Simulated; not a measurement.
**GdMg: how the settings move a relaxation**

Aim: see which settings change the result for GdMg, by how much, and at what cost.

Computed with an electronic-structure code (reference: DFT, PBEsol, PAW with the program's default frozen-core files, scalar-relativistic, unless a step's input says otherwise).

### Step 1. Starting point

It takes space group Cm (No. 8, monoclinic). Conventional cell: a = 5.408 Å, b = 5.408 Å, c = 3.824 Å, α = 90.00°, β = 90.00°, γ = 90.00°. Around Gd (site symmetry m) lie 8 Mg at 3.24 to 3.38 Å. Mg (site symmetry m) is surrounded by 8 Gd at 3.24 to 3.38 Å.

The space group Cm holds at a tolerance of 0.01 Å; at 0.001 Å the coordinates give P1. Cell or atoms stand a little off a more symmetric structure (Pm-3m at a tolerance of 0.3 Å), so results at this geometry aren't those of that ideal crystal.

As a file:

```cif
data_structure
_symmetry_space_group_name_H-M 'Cm'
_symmetry_Int_Tables_number 8
_cell_length_a 5.4080
_cell_length_b 5.4080
_cell_length_c 3.8240
_cell_angle_alpha 90.000
_cell_angle_beta 90.000
_cell_angle_gamma 90.000
_cell_volume 111.84
loop_
_atom_site_label
_atom_site_type_symbol
_atom_site_symmetry_multiplicity
_atom_site_Wyckoff_symbol
_atom_site_fract_x
_atom_site_fract_y
_atom_site_fract_z
_atom_site_occupancy
Gd1 Gd 2 a 0.49605 0.50000 0.01151 1
Mg1 Mg 2 a 0.99712 0.50000 0.48246 1
```

### Step 2. Reference

input.yaml reads:

```yaml
crystal:
  lattice:
    - [3.824, 0.0, 0.0]
    - [0.0, 3.824, 0.0]
    - [0.0, 0.0, 3.824]
  atoms:
    - { symbol: Gd, position: [-0.00394801, 0.00169702, 0.01150791], spin: 7.0 }
    - { symbol: Mg, position: [0.49676167, 0.5002763, 0.48245892] }
magnetization:
  spin_polarized: true
kpoints:
  mp_grid: { grid: [6, 6, 6] }
scf:
  occupations: { method: fermi_dirac, width: 0.05 }
hamiltonian:
  xc: pbesol
  pseudopotentials: { kind: paw }
output:
  forces: true
  stress: true
  efg: { contact_densities: true }
relax:
  f_tol: 0.01
  max_steps: 80
  cell: {}
```

Started as:

```
dft run input.yaml --threads 1 --pin off --max-ram 3072MiB --backend cpu --events-out ev --progress --plain --runs-dir out
```

From the output:

```text
[...]
Basis set: ecut = 420 eV, 1045 PW (Γ), exchange–correlation on 54×54×54 points (8 copies of the dense FFT grid, shifted against one another)
[...]
Magnetic group: BNS 1.1 (UNI 1), of the structure as read, at distance tolerance 3.8e-5 Å
k-points: 112 of 216 (time reversal used)
[...]
SCF iter   1: F=—  HF=-11140.023258 eV  |F-HF|=—  |Δ(HF+E_count)|=         —  Δρ=2.00e-2 (↑9.17e-3 ↓2.00e-2)  dr2=1.83e-1  dr2_m=8.67e-2  M=7.186 μB ∫|m|=7.187 μB  β_m=0.30  ethr=6.56e-4  ⟨swp⟩=1.0  Hψ=27533  notcnv=0
[...]
preconditioner: auto → Kerker (q_TF=auto, 2.431 Å⁻¹)  [metal: Δε(μ)=0.004 eV  Ē_g=5.124 eV  σ=0.050 eV  W_gap=0.02  n_scr=18 (ndim 8)  ℏωp=17.2 eV  f_vac=0.000  D(μ)=4.10/eV (n_scr^D=32)]
[...]
SCF iter   2: F=—  HF=-11140.058763 eV  |F-HF|=—  |Δ(HF+E_count)|=   3.55e-2  Δρ=1.73e-2 (↑7.25e-3 ↓1.73e-2)  dr2=1.47e-1  dr2_m=6.07e-2  M=7.237 μB ∫|m|=7.239 μB  β_m=0.44  ethr=6.55e-4  ⟨swp⟩=1.5  Hψ=5137  notcnv=0
[...]
relax step   1: F+E_penalty+E_count = -11140.19395580 eV  Δ(F+E_penalty+E_count) = +0.000e0 eV  max|allowed force component| = 3.577e-1 eV/Å  Δτ_max = 0.0000 Å  P = -1.154 GPa  Ω = 55.918 Å³  (10 SCF iters, dr2 threshold 1.00e-7 eV, accepted)
[...]
relax step   2: F+E_penalty+E_count = -11140.21784796 eV  Δ(F+E_penalty+E_count) = -2.389e-2 eV  max|allowed force component| = 1.600e-1 eV/Å  Δτ_max = 0.0788 Å  P = -0.144 GPa  Ω = 54.302 Å³  energy of the carried Pulay correction = +2.152e-4 eV  (8 SCF iters
[...]
Basis set: ecut = 420 eV, 1037 PW (Γ), exchange–correlation on 54×54×54 points (8 copies of the dense FFT grid, shifted against one another)
[...]
relax step   3: F+E_penalty+E_count = -11140.22158338 eV  Δ(F+E_penalty+E_count) = -3.735e-3 eV  max|allowed force component| = 1.385e-4 eV/Å  Δτ_max = 0.0232 Å  P = -0.122 GPa  Ω = 54.243 Å³  energy of the carried Pulay correction = +2.232e-4 eV  (8 SCF iters
[...]
Basis set: ecut = 420 eV, 1021 PW (Γ), exchange–correlation on 54×54×54 points (8 copies of the dense FFT grid, shifted against one another)
[...]
relax step   4: F+E_penalty+E_count = -11140.22166817 eV  Δ(F+E_penalty+E_count) = -8.479e-5 eV  max|allowed force component| = 1.032e-4 eV/Å  Δτ_max = 0.0000 Å  P = -0.007 GPa  Ω = 54.088 Å³  energy of the carried Pulay correction = +2.441e-4 eV  (5 SCF iters
[...]
SCF iter   6: F=—  HF=-11140.221436 eV  |F-HF|=—  |Δ(HF+E_count)|=  7.28e-12  Δρ=5.56e-8 (↑5.56e-8 ↓4.39e-8)  dr2=3.34e-12  dr2_m=7.49e-14  M=7.657 μB ∫|m|=7.658 μB  β_m=0.90  ethr=1.00e-12  ⟨swp⟩=1.7  Hψ=7047  notcnv=0
SCF iter   7: F=-11140.221436 eV  HF=-11140.221436 eV  |F-HF|=5.46e-12  |Δ(HF+E_count)|=  7.28e-12  Δρ=2.62e-8 (↑8.33e-9 ↓2.62e-8)  dr2=4.11e-13  dr2_m=7.99e-14  M=7.657 μB ∫|m|=7.658 μB  ethr=1.00e-12  ⟨swp⟩=4.3  Hψ=18434  notcnv=0
[...]
relax step   5: F+E_penalty+E_count = -11140.22143601 eV  Δ(F+E_penalty+E_count) = +2.322e-4 eV  max|allowed force component| = 1.044e-4 eV/Å  Δτ_max = 0.0000 Å  P = -0.010 GPa  Ω = 54.088 Å³  stress off target by 1.39e-2 GPa  SCF on the basis re-selected at t
[...]
SCF converged after 7 iterations
Magnetization: 7.6574 μB (17.8287 up, 10.1713 down)
[...]
Free energy (F): -11140.221436 eV
[...]
E sigma→0 (E₀):  -11140.213882 eV
[...]
Fermi energy:    9.704794 eV
[...]
  P = ⅓ Tr σ = -0.0098 GPa (-0.098 kbar)
[...]
--- Relaxed structure (4 steps of the walk, 4 accepted, 1 SCFs on fresh bases) ---
[...]
```

Run time: 61 s. Hardware: 1 thread, shared host.

### Step 3. The same system, input altered

Edit input.yaml of step 2 so:

```diff
@@ -14,2 +14,3 @@
   occupations: { method: fermi_dirac, width: 0.05 }
+  mixing: { algorithm: broyden, beta: 0.5, ndim: 4 }
 hamiltonian:
@@ -25 +26,4 @@
   cell: {}
+basis:
+  ecutwfc: "200 eV"
+accuracy: high
```

Started as:

```
dft run input.yaml --threads 1 --pin off --max-ram 3072MiB --backend cpu --events-out ev --progress --plain --runs-dir out
```

Log:

```text
Warning: basis.ecutwfc = 200 eV is below the records' recommended 420 eV, and the density's cutoff is lower with it unless basis.ecutrho_ratio is high enough to keep the records' density cutoff: compare with a run at a higher cutoff
The last accepted step is kept in <dir> (removed where the run ends without a failure and the disk answers)
Gd: output.efg is read without spin–orbit coupling, which moves field gradients at and beside such atoms by some per cent and up to a factor of two; PAW files take it under magnetization.noncollinear and magnetization.spin_orbit
Engine: dft
Pseudopotentials: kind: paw
Pseudopotential: Gd, paw, valence charge 18, recommended cutoff 420 eV (normal)
Pseudopotential: Mg, paw, valence charge 10, recommended cutoff 420 eV (normal)
Functional definition: PBEsol
  exchange = pbesol_x
  correlation = pbesol_c
Crystal: 2 atoms, lattice volume = 55.918 Å³
Basis set: ecut = 200 eV, 365 PW (Γ), exchange–correlation on 40×40×40 points (8 copies of the dense FFT grid, shifted against one another)
Bands: 22, of which v1, the nominal top of the filled ones, is band 14 counted from 1 (13 counted from 0)
Symmetry: 1 space group operations
Space group: P1 (ITA 1), of the structure as read, at distance tolerance 3.8e-5 Å
Magnetic group: BNS 1.1 (UNI 1), of the structure as read, at distance tolerance 3.8e-5 Å
k-points: 112 of 216 (time reversal used)
Non-local potential: Gd, projectors of the file, l = 0: 3, l = 1: 2, l = 2: 2, l = 3: 3
Non-local potential: Mg, projectors of the file, l = 0: 3, l = 1: 2, l = 2: 1
PAW form: soft (Blöchl's): semilocal exchange-correlation on the pseudo side does not see the compensation charge
PAW frozen core: Gd, regenerated for the run's functional, and the local potential with it (the file was generated under x = pbe(κ = 0.804, μ = 0.2195149727645171), c = pbe(β = 0.06672455060314922))
PAW frozen core: Mg, regenerated for the run's functional, and the local potential with it (the file was generated under x = pbe(κ = 0.804, μ = 0.2195149727645171), c = pbe(β = 0.06672455060314922))
PAW one-centre angular grid: Gd, 590 points (default); XC on 64 Gauss nodes
PAW one-centre angular grid: Mg, 110 points (default); XC on 64 Gauss nodes
Initial density: superposition of atomic densities (chi_scale 0.1, normalization cell)
Starting moments: Σ|m| = 7 μB on 1 of 2 sites
Initial wavefunctions: pseudopotential atomic-orbital guess
Functional: x = pbesol(κ = 0.804, μ = 0.12345679012345678), c = pbesol(β = 0.046)
SCF iter   1: F=—  HF=-11129.965379 eV  |F-HF|=—  |Δ(HF+E_count)|=         —  Δρ=3.83e-2 (↑3.11e-2 ↓3.83e-2)  dr2=1.76e0  dr2_m=2.82e-2  M=7.308 μB ∫|m|=7.308 μB  β_m=1.00  ethr=3.10e-3  ⟨swp⟩=4.2  Hψ=17450  notcnv=0
Mixer restart at iter 1: flushing history
preconditioner: auto → Kerker (q_TF=auto, 2.431 Å⁻¹)  [metal: Δε(μ)=0.005 eV  Ē_g=4.844 eV  σ=0.050 eV  W_gap=0.03  n_scr=18 (ndim 4)  ℏωp=17.2 eV  f_vac=0.000  D(μ)=3.36/eV (n_scr^D=32)]
spin=Collinear: Kerker preconditioning applied to the charge; magnetization (m = ρ↑ − ρ↓) channel mixes plain (no charge-response kernel on spin).
SCF iter   2: F=—  HF=-11126.308903 eV  |F-HF|=—  |Δ(HF+E_count)|=    3.66e0  Δρ=1.82e-2 (↑1.58e-2 ↓1.82e-2)  dr2=6.85e-1  dr2_m=4.83e-3  M=7.266 μB ∫|m|=7.266 μB  β_m=1.00  ethr=3.10e-3  ⟨swp⟩=3.1  Hψ=13973  notcnv=0  κ⁻¹=1.0e0(r=1)
SCF iter   3: F=—  HF=-11126.543020 eV  |F-HF|=—  |Δ(HF+E_count)|=   2.34e-1  Δρ=2.08e-2 (↑1.30e-2 ↓2.08e-2)  dr2=6.75e-1  dr2_m=1.12e-2  M=7.160 μB ∫|m|=7.160 μB  β_m=1.00  ethr=2.45e-3  ⟨swp⟩=1.1  Hψ=6501  notcnv=0  κ⁻¹=2.0e-3(r=2)
SCF iter   4: F=—  HF=-11126.957915 eV  |F-HF|=—  |Δ(HF+E_count)|=   4.15e-1  Δρ=1.20e-2 (↑8.19e-3 ↓1.20e-2)  dr2=2.69e-1  dr2_m=2.15e-3  M=6.969 μB ∫|m|=6.969 μB  β_m=1.00  ethr=2.41e-3  ⟨swp⟩=3.0  Hψ=9855  notcnv=0  defer=1  κ⁻¹=1.2e-3(r=3)
SCF iter   5: F=—  HF=-11127.139842 eV  |F-HF|=—  |Δ(HF+E_count)|=   1.82e-1  Δρ=4.10e-3 (↑2.76e-3 ↓4.10e-3)  dr2=4.05e-2  dr2_m=4.42e-4  M=6.738 μB ∫|m|=6.738 μB  β_m=1.00  ethr=9.61e-4  ⟨swp⟩=2.1  Hψ=10257  notcnv=0  defer=3  κ⁻¹=2.2e-4(r=4)
SCF iter   6: F=—  HF=-11127.165963 eV  |F-HF|=—  |Δ(HF+E_count)|=   2.61e-2  Δρ=1.50e-3 (↑9.75e-4 ↓1.50e-3)  dr2=4.62e-3  dr2_m=1.23e-4  M=6.595 μB ∫|m|=6.595 μB  β_m=1.00  ethr=1.45e-4  ⟨swp⟩=2.0  Hψ=10767  notcnv=0  defer=3  κ⁻¹=3.3e-3(r=4)
SCF iter   7: F=—  HF=-11127.167023 eV  |F-HF|=—  |Δ(HF+E_count)|=   1.06e-3  Δρ=8.07e-4 (↑5.43e-4 ↓8.07e-4)  dr2=4.29e-4  dr2_m=2.09e-5  M=6.519 μB ∫|m|=6.520 μB  β_m=1.00  ethr=1.65e-5  ⟨swp⟩=2.0  Hψ=9672  notcnv=0  defer=5  κ⁻¹=7.2e-4(r=4)
SCF iter   8: F=—  HF=-11127.167437 eV  |F-HF|=—  |Δ(HF+E_count)|=   4.15e-4  Δρ=3.67e-4 (↑2.34e-4 ↓3.67e-4)  dr2=5.68e-5  dr2_m=3.87e-6  M=6.527 μB ∫|m|=6.528 μB  β_m=1.00  ethr=1.53e-6  ⟨swp⟩=2.0  Hψ=8374  notcnv=0  defer=5  κ⁻¹=2.7e-4(r=4)
SCF iter   9: F=—  HF=-11127.167770 eV  |F-HF|=—  |Δ(HF+E_count)|=   3.33e-4  Δρ=2.57e-4 (↑1.30e-4 ↓2.57e-4)  dr2=1.98e-5  dr2_m=2.41e-6  M=6.529 μB ∫|m|=6.530 μB  β_m=1.00  ethr=2.03e-7  ⟨swp⟩=2.0  Hψ=7541  notcnv=0  defer=5  κ⁻¹=7.0e-4(r=4)
SCF iter  10: F=—  HF=-11127.167830 eV  |F-HF|=—  |Δ(HF+E_count)|=   5.95e-5  Δρ=1.56e-4 (↑8.46e-5 ↓1.56e-4)  dr2=5.18e-6  dr2_m=8.17e-7  M=6.528 μB ∫|m|=6.529 μB  β_m=1.00  ethr=7.06e-8  ⟨swp⟩=2.1  Hψ=7366  notcnv=0  defer=5  κ⁻¹=4.9e-4(r=4)
SCF iter  11: F=—  HF=-11127.167875 eV  |F-HF|=—  |Δ(HF+E_count)|=   4.53e-5  Δρ=8.15e-5 (↑3.83e-5 ↓8.15e-5)  dr2=1.21e-6  dr2_m=2.60e-7  M=6.528 μB ∫|m|=6.528 μB  β_m=1.00  ethr=1.85e-8  ⟨swp⟩=2.0  Hψ=7623  notcnv=0  defer=5  κ⁻¹=1.9e-3(r=4)
SCF iter  12: F=—  HF=-11127.167885 eV  |F-HF|=—  |Δ(HF+E_count)|=   1.02e-5  Δρ=5.16e-5 (↑2.76e-5 ↓5.16e-5)  dr2=6.06e-7  dr2_m=9.38e-8  M=6.528 μB ∫|m|=6.528 μB  β_m=1.00  ethr=4.33e-9  ⟨swp⟩=2.1  Hψ=7420  notcnv=0  defer=5  κ⁻¹=3.5e-3(r=4)
SCF iter  13: F=—  HF=-11127.167891 eV  |F-HF|=—  |Δ(HF+E_count)|=   5.89e-6  Δρ=1.70e-5 (↑7.30e-6 ↓1.70e-5)  dr2=7.31e-8  dr2_m=1.54e-8  M=6.527 μB ∫|m|=6.528 μB  β_m=1.00  ethr=2.17e-9  ⟨swp⟩=2.0  Hψ=8036  notcnv=0  defer=5  κ⁻¹=2.8e-3(r=4)
SCF iter  14: F=—  HF=-11127.167892 eV  |F-HF|=—  |Δ(HF+E_count)|=   6.33e-7  Δρ=5.76e-6 (↑3.82e-6 ↓5.76e-6)  dr2=2.25e-8  dr2_m=1.28e-9  M=6.527 μB ∫|m|=6.527 μB  β_m=1.00  ethr=2.61e-10  ⟨swp⟩=2.0  Hψ=8110  notcnv=0  defer=5  κ⁻¹=1.4e-3(r=4)
SCF iter  15: F=—  HF=-11127.167892 eV  |F-HF|=—  |Δ(HF+E_count)|=   4.68e-8  Δρ=3.03e-6 (↑1.38e-6 ↓3.03e-6)  dr2=2.51e-9  dr2_m=4.44e-10  M=6.526 μB ∫|m|=6.527 μB  β_m=1.00  ethr=8.05e-11  ⟨swp⟩=2.0  Hψ=8137  notcnv=0  defer=5  κ⁻¹=5.7e-3(r=4)
SCF iter  16: F=-11127.167892 eV  HF=-11127.167892 eV  |F-HF|=1.12e-9  |Δ(HF+E_count)|=   2.82e-8  Δρ=2.06e-6 (↑5.34e-7 ↓2.06e-6)  dr2=2.41e-9  dr2_m=5.03e-10  M=6.526 μB ∫|m|=6.527 μB  ethr=8.97e-12  ⟨swp⟩=1.0  Hψ=14092  notcnv=0
SCF 1 converged in 16 iterations: F = -11127.167892 eV  dr2 = 2.41e-9
relax step   1: F+E_penalty+E_count = -11127.16789185 eV  Δ(F+E_penalty+E_count) = +0.000e0 eV  max|allowed force component| = 4.116e-1 eV/Å  Δτ_max = 0.0000 Å  P = +3.002 GPa  Ω = 55.918 Å³  (16 SCF iters, dr2 threshold 1.00e-7 eV, accepted)
[... from here on, the SCF cycles and remarks between the steps are left out ...]
relax step   2: F+E_penalty+E_count = -11123.00069835 eV  Δ(F+E_penalty+E_count) = +4.167e0 eV  max|allowed force component| = 2.110e-1 eV/Å  Δτ_max = 0.0871 Å  P = -36.815 GPa  Ω = 59.908 Å³  energy of the carried Pulay correction = -3.765e0 eV  (34 SCF iters, dr2 threshold 2.00e-7 eV, rejected (line search))
relax step   3: F+E_penalty+E_count = -11126.74006797 eV  Δ(F+E_penalty+E_count) = +4.278e-1 eV  max|allowed force component| = 2.524e-1 eV/Å  Δτ_max = 0.0214 Å  P = -1.521 GPa  Ω = 56.375 Å³  energy of the carried Pulay correction = -4.442e-1 eV  (31 SCF iters, accepted)
relax step   4: F+E_penalty+E_count = -11126.70478535 eV  Δ(F+E_penalty+E_count) = +3.528e-2 eV  max|allowed force component| = 1.297e-1 eV/Å  Δτ_max = 0.0167 Å  P = -1.959 GPa  Ω = 56.417 Å³  energy of the carried Pulay correction = -4.854e-1 eV  (9 SCF iters, dr2 threshold 2.00e-7 eV, accepted)
relax step   5: F+E_penalty+E_count = -11126.89960849 eV  Δ(F+E_penalty+E_count) = -1.948e-1 eV  max|allowed force component| = 1.345e-3 eV/Å  Δτ_max = 0.0174 Å  P = -0.031 GPa  Ω = 56.220 Å³  energy of the carried Pulay correction = -2.941e-1 eV  (11 SCF iters, dr2 threshold 2.00e-7 eV, accepted)
relax step   6: F+E_penalty+E_count = -11127.31481895 eV  Δ(F+E_penalty+E_count) = -4.152e-1 eV  max|allowed force component| = 1.285e-3 eV/Å  Δτ_max = 0.0000 Å  P = +1.253 GPa  Ω = 56.220 Å³  stress off target by 1.26e0 GPa  SCF on the basis re-selected at this cell (its energy is not comparable with the rows above)  (36 SCF iters)
relax step   7: F+E_penalty+E_count = -11127.19381651 eV  Δ(F+E_penalty+E_count) = +1.210e-1 eV  max|allowed force component| = 1.782e-4 eV/Å  Δτ_max = 0.0002 Å  P = +0.284 GPa  Ω = 56.347 Å³  energy of the carried Pulay correction = -1.216e-1 eV  (9 SCF iters, dr2 threshold 2.00e-7 eV, accepted)
relax step   8: F+E_penalty+E_count = -11127.15815437 eV  Δ(F+E_penalty+E_count) = +3.566e-2 eV  max|allowed force component| = 1.555e-5 eV/Å  Δτ_max = 0.0000 Å  P = -0.001 GPa  Ω = 56.385 Å³  energy of the carried Pulay correction = -1.573e-1 eV  (9 SCF iters, dr2 threshold 2.00e-7 eV, accepted)
relax step   9: F+E_penalty+E_count = -11127.15834619 eV  Δ(F+E_penalty+E_count) = -1.918e-4 eV  max|allowed force component| = 1.496e-5 eV/Å  Δτ_max = 0.0000 Å  P = +1.800 GPa  Ω = 56.385 Å³  stress off target by 1.89e0 GPa  SCF on the basis re-selected at this cell (its energy is not comparable with the rows above)  (62 SCF iters)
relax step  10: F+E_penalty+E_count = -11126.93094530 eV  Δ(F+E_penalty+E_count) = +2.274e-1 eV  max|allowed force component| = 9.428e-5 eV/Å  Δτ_max = 0.0000 Å  P = -0.463 GPa  Ω = 56.622 Å³  energy of the carried Pulay correction = -2.284e-1 eV  (16 SCF iters, dr2 threshold 2.00e-7 eV, accepted)
relax step  11: F+E_penalty+E_count = -11126.97563231 eV  Δ(F+E_penalty+E_count) = -4.469e-2 eV  max|allowed force component| = 2.307e-5 eV/Å  Δτ_max = 0.0000 Å  P = -0.017 GPa  Ω = 56.575 Å³  energy of the carried Pulay correction = -1.838e-1 eV  (9 SCF iters, dr2 threshold 2.00e-7 eV, accepted)
relax step  12: F+E_penalty+E_count = -11127.17149870 eV  Δ(F+E_penalty+E_count) = -1.959e-1 eV  max|allowed force component| = 2.224e-5 eV/Å  Δτ_max = 0.0000 Å  P = +1.713 GPa  Ω = 56.575 Å³  stress off target by 1.74e0 GPa  SCF on the basis re-selected at this cell (its energy is not comparable with the rows above)  (64 SCF iters)
relax step  13: F+E_penalty+E_count = -11127.01604883 eV  Δ(F+E_penalty+E_count) = +1.554e-1 eV  max|allowed force component| = 4.749e-5 eV/Å  Δτ_max = 0.0000 Å  P = +0.467 GPa  Ω = 56.738 Å³  energy of the carried Pulay correction = -1.566e-1 eV  (9 SCF iters, dr2 threshold 2.00e-7 eV, accepted)
relax step  14: F+E_penalty+E_count = -11126.96296042 eV  Δ(F+E_penalty+E_count) = +5.309e-2 eV  max|allowed force component| = 4.671e-5 eV/Å  Δτ_max = 0.0000 Å  P = +0.045 GPa  Ω = 56.793 Å³  energy of the carried Pulay correction = -2.097e-1 eV  (12 SCF iters, dr2 threshold 2.00e-7 eV, accepted)
relax step  15: F+E_penalty+E_count = -11126.95739815 eV  Δ(F+E_penalty+E_count) = +5.562e-3 eV  max|allowed force component| = 4.243e-5 eV/Å  Δτ_max = 0.0000 Å  P = +0.006 GPa  Ω = 56.799 Å³  energy of the carried Pulay correction = -2.153e-1 eV  (23 SCF iters, dr2 threshold 7.91e-9 eV, accepted)
relax step  16: F+E_penalty+E_count = -11126.95041555 eV  Δ(F+E_penalty+E_count) = +6.983e-3 eV  max|allowed force component| = 3.415e-5 eV/Å  Δτ_max = 0.0000 Å  P = +0.017 GPa  Ω = 56.806 Å³  energy of the carried Pulay correction = -2.224e-1 eV  (63 SCF iters, accepted)
relax step  17: F+E_penalty+E_count = -11126.94031586 eV  Δ(F+E_penalty+E_count) = +1.010e-2 eV  max|allowed force component| = 2.485e-5 eV/Å  Δτ_max = 0.0000 Å  P = -0.064 GPa  Ω = 56.817 Å³  energy of the carried Pulay correction = -2.325e-1 eV  (9 SCF iters, dr2 threshold 9.38e-9 eV, rejected (line search))
relax step  18: F+E_penalty+E_count = -11126.94827056 eV  Δ(F+E_penalty+E_count) = +2.145e-3 eV  max|allowed force component| = 1.398e-5 eV/Å  Δτ_max = 0.0000 Å  P = -0.001 GPa  Ω = 56.809 Å³  energy of the carried Pulay correction = -2.245e-1 eV  (18 SCF iters, accepted)
relax step  19: F+E_penalty+E_count = -11127.25177053 eV  Δ(F+E_penalty+E_count) = -3.035e-1 eV  max|allowed force component| = 1.262e-5 eV/Å  Δτ_max = 0.0000 Å  P = +0.809 GPa  Ω = 56.809 Å³  stress off target by 1.01e0 GPa  SCF on the basis re-selected at this cell (its energy is not comparable with the rows above)  (33 SCF iters)
relax step  20: F+E_penalty+E_count = -11127.14831728 eV  Δ(F+E_penalty+E_count) = +1.035e-1 eV  max|allowed force component| = 2.399e-5 eV/Å  Δτ_max = 0.0000 Å  P = -0.003 GPa  Ω = 56.918 Å³  energy of the carried Pulay correction = -1.038e-1 eV  (11 SCF iters, dr2 threshold 2.00e-7 eV, accepted)
Crystal: 2 atoms, lattice volume = 56.919 Å³
```

It took 5.1 min on 1 thread, shared host.

### Step 4. Reading the log

The job was cancelled at its limit on wall time.

The size of the job: 2 atoms, 22 bands, 20 geometry steps done, 484 SCF cycles over all loops.

What to do: delete scf.mixing.algorithm, scf.mixing.beta, scf.mixing.ndim and basis.ecutwfc (the default then holds).

### Step 5. All runs together

| run | ending | energy change | cycles | time |
| --- | --- | --- | --- | --- |
| reference | converged | - | 38 | 61 s |
| 1: mixing.algorithm broyden, mixing.beta 0.5, mixing.ndim 4, ecutwfc 200 eV, accuracy high | timeout | - | 484 | 5.1 min |

What this shows: With the changed mixing, cutoff and accuracy level the run ends out of time. 1 of the 1 altered inputs did not end normally.
